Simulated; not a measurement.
**ScF5: one candidate of a structure search**

Aim: relax a trial structure of ScF5 and see where it ends.

Computed with an electronic-structure code (DFT PBE, scalar-relativistic, plane waves, PAW, unless a step's input says otherwise).

1 further run of the same task is left out (it didn't finish).

### Step 1. The system as given

Symmetry: P-62m, No. 189, hexagonal system. The conventional cell has a = 4.893 Å, b = 4.893 Å, c = 4.496 Å, α = 90.00°, β = 90.00°, γ = 120.00°. Sc (site symmetry -62m) is surrounded by 12 F at 2.73 to 2.82 Å. F (site symmetry -6) has 9 F at 2.80 to 2.82 Å and 3 Sc at 2.82 Å as nearest neighbours. F (site symmetry m2m) is surrounded by 10 F at 2.68 to 2.90 Å and 2 Sc at 2.73 Å.

Coordinates:

```
CELL_PARAMETERS angstrom
4.89273 0.00000 0.00000
-2.44637 4.23723 0.00000
0.00000 0.00000 4.49647
ATOMIC_POSITIONS crystal
Sc 0.00000 0.00000 0.50000
F 0.66667 0.33333 0.50000
F 0.31656 0.00000 0.00000
F 0.68344 0.68344 0.00000
F 0.00000 0.31656 0.00000
F 0.33333 0.66667 0.50000
```

The cell is invented: species swapped into a database cell of Mg5Cu (P-62m, No. 189), with F on the Mg sites and Sc on the Cu sites. The dimensions are guesses.

### Step 2. Probe: one point on a coarse mesh

The input, input.yaml:

```yaml
crystal:
  lattice:
    - [4.89273249, 0.0, 0.0]
    - [-2.44636625, 4.23723063, 0.0]
    - [0.0, 0.0, 4.49646654]
  atoms:
    - { symbol: Sc, position: [0.0, 0.0, 0.5] }
    - { symbol: F, position: [0.66666667, 0.33333333, 0.5] }
    - { symbol: F, position: [0.31656, 0.0, 0.0] }
    - { symbol: F, position: [0.68344, 0.68344, 0.0] }
    - { symbol: F, position: [0.0, 0.31656, 0.0] }
    - { symbol: F, position: [0.33333333, 0.66666667, 0.5] }
basis:
  ecutwfc: 420
kpoints:
  mp_grid: { grid: [6, 6, 4] }
hamiltonian:
  xc: pbe
scf:
  occupations: { method: gaussian, width: 0.1 }
  lower_state_search: "off"
output:
  forces: true
  stress: true
  eigenvalues: true
```

The run is started by

```sh
dft run input.yaml --threads 1 --pin off --max-ram 2560MiB --backend cpu --events-out ev --progress --plain --runs-dir out
```

The log of the run (excerpt; [...] marks lines left out):

```text
Warning: RAYON_NUM_THREADS=1 ignored (pool sized by the plan → 1); use --threads N
[...]
Pseudopotentials: kind: paw
Pseudopotential: Sc, paw, valence charge 11, recommended cutoff 420 eV (normal), Sc.paw
Pseudopotential: F, paw, valence charge 7, recommended cutoff 420 eV (normal), F.paw
Functional definition: PBE
[...]
Crystal: 6 atoms, lattice volume = 93.219 Å³
Basis set: ecut = 420 eV, 1785 PW (Γ), exchange–correlation on 72×72×64 points (8 copies of the dense FFT grid, shifted against one another)
Bands: 29, of which v1, the nominal top of the filled ones, is band 23 counted from 1 (22 counted from 0)
Symmetry: 12 space group operations
Space group: P-62m (ITA 189), of the structure as read, at distance tolerance 4.5e-5 Å
[...]
SCF converged after 9 iterations
Free energy (F): -6172.340699 eV
[...]
E sigma→0 (E₀):  -6172.285811 eV
Entropy (-TS):   -0.109776 eV (-18.296 meV/atom)
Fermi energy:    -0.238681 eV
[...]
--- Forces (eV/Å), atoms counted from 1 ---
  atom   1  Sc    -0.00000000     0.00000000     0.00000000
  atom   2  F     -0.00000000     0.00000000     0.00000000
  atom   3  F     -1.24169028    -0.00000000     0.00000000
  atom   4  F      0.62084514     1.07533533     0.00000000
  atom   5  F      0.62084514    -1.07533533     0.00000000
  atom   6  F     -0.00000000     0.00000000     0.00000000
[...]
--- Stress (GPa, compression-positive) ---
      -17.812205      -0.000000       0.000000
       -0.000000     -17.812205       0.000000
        0.000000       0.000000     -19.728768
  P = ⅓ Tr σ = -18.4511 GPa (-184.511 kbar)
--- Band table (eV; the first three rows and the last of 21) ---
[...]
```

Run time: 4.9 s. Hardware: 1 thread of Intel Xeon at 2.70GHz, shared host; peak memory 0.35 GiB.

Read-out: pressure -18.5 GPa, largest force 1.24 eV/Å, gap on this mesh none (metal). A cheap, loose relaxation comes first.

### Step 3. Spin check on a coarse mesh

The input, input.yaml:

```yaml
crystal:
  lattice:
    - [4.89273249, 0.0, 0.0]
    - [-2.44636625, 4.23723063, 0.0]
    - [0.0, 0.0, 4.49646654]
  atoms:
    - { symbol: Sc, position: [0.0, 0.0, 0.5] }
    - { symbol: F, position: [0.66666667, 0.33333333, 0.5], spin: 1.0 }
    - { symbol: F, position: [0.31656, 0.0, 0.0], spin: 1.0 }
    - { symbol: F, position: [0.68344, 0.68344, 0.0], spin: 1.0 }
    - { symbol: F, position: [0.0, 0.31656, 0.0], spin: 1.0 }
    - { symbol: F, position: [0.33333333, 0.66666667, 0.5], spin: 1.0 }
basis:
  ecutwfc: 420
kpoints:
  mp_grid: { grid: [6, 6, 4] }
hamiltonian:
  xc: pbe
scf:
  occupations: { method: gaussian, width: 0.1 }
  lower_state_search: "off"
output:
  forces: true
  stress: true
  eigenvalues: true
  populations: true
magnetization:
  spin_polarized: true
```

The run is started by

```sh
dft run input.yaml --threads 1 --pin off --max-ram 2560MiB --backend cpu --events-out ev --progress --plain --runs-dir out
```

The log of the run (excerpt; [...] marks lines left out):

```text
[...]
SCF converged after 18 iterations
Magnetization: 2.0000 μB (24.0000 up, 22.0000 down)
Absolute magnetization: 2.2678 μB (∫|ρ↑−ρ↓|, with the PAW one-centre terms)
Spin contamination: 0.0138 ħ² per cell (⟨S²⟩ above its minimum at these occupations)
[...]
        0.000000       0.000000     -19.642479
  P = ⅓ Tr σ = -18.2087 GPa (-182.087 kbar)
--- Band table (eV; the first three rows and the last of 42) ---
[...]
--- Löwdin populations: 6 sites ---
  site symbol       q [e]    m [muB]
     0     Sc      9.2276    -0.1224
     1      F      7.3866     0.3372
     2      F      7.2999     0.4880
     3      F      7.2999     0.4880
     4      F      7.2999     0.4880
     5      F      7.3866     0.3372
  spilling = 0.002162 (of n_electrons = 46.000000)
```

It took 22 s on 1 thread of Intel Xeon at 2.70GHz, shared host; peak memory 0.4 GiB.

By site:

```
atom  moment in the atom's sphere (μB)  Löwdin electrons
 Sc1                             -0.07              9.23
  F2                              0.33              7.39
  F3                              0.48              7.30
  F4                              0.48              7.30
  F5                              0.48              7.30
  F6                              0.33              7.39
```

The same cell is solved with trial moments on F. The largest site moment that stays is 0.48 μB and the cell's total 2.00 μB. The workflow keeps spin only above 0.25 μB on a site, so spin is kept from here on.

[end of part 1 of 4]
